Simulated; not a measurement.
## GaAs under changes of volume

One of the cells (22.742 Å³/atom); the others are scaled copies at fixed shape and fractional positions:

```
As Ga
1.0
     3.99359    0.00000    0.00000
    -1.99680    3.45855    0.00000
     0.00000    0.00000    6.58611
As Ga
2 2
Direct
  0.66667 0.33333 0.87402
  0.33333 0.66667 0.37402
  0.66667 0.33333 0.49998
  0.33333 0.66667 0.99998
```

Measurements of this composition are mostly on another form, of space group No. 216.

```yaml
Program: an electronic-structure code
Functional: r2SCAN
Potentials_or_basis: built-in PAW
Cutoff: "500 eV (not typed: the program's choice for these potentials)"
k_mesh: 8 × 8 × 4
Occupations: fermi-dirac, width 0.05 eV
Spin: no spin polarisation
```

```csv
volume (Å³/atom),energy over the lowest point (meV/atom),pressure (GPa),gap on the mesh (eV),largest force (eV/Å)
21.377,20.80,5.2,1.25,0.035
21.832,8.91,3.2,1.19,0.026
22.287,2.16,1.5,1.13,0.018
22.742,0.00,0.0,0.97,0.011
23.197,1.94,-1.4,0.81,0.004
23.652,7.56,-2.6,0.66,0.002
24.106,?,?,?,?
```

**Question.** What does the run at 24.106 Å³/atom give?

**Answer.** Energy over the lowest point 16.47 meV/atom; pressure -3.7 GPa; gap on the mesh 0.51 eV; largest force 0.008 eV/Å.

Worked out: A Birch-Murnaghan fit of order 3 (a polynomial in V^(-2/3)) to the other rows has its minimum at 22.75 Å³/atom with B0 = V·E''(V) = 72 GPa and B' = 4.6 at fixed shape and positions, which overstates the stiffness. It gives 16.44 meV/atom at 24.106 Å³/atom, against the run's 16.47, and -dE/dV = -3.7 GPa, against -3.7. 

Energies are extrapolated to zero smearing.

Caveats: the PAW data sets come from PBE, with cores solved anew for the run's functional, which leaves a small shift of forces and pressure.

A mesh can miss the band edges. Spin-orbit coupling on As, Ga is left out.

Timing: 7 timed runs behind this (r2SCAN single point; inputs of 4 atoms) took 14 to 21 s of wall time each (median 16 s), on one thread of Intel Xeon at 2.3 GHz. Launch command: `dft run input.yaml --threads 1 --pin off --max-ram 3584MiB --backend cpu --events-out ev --progress --plain --runs-dir out`. The hosts were shared, and the program was a development build.
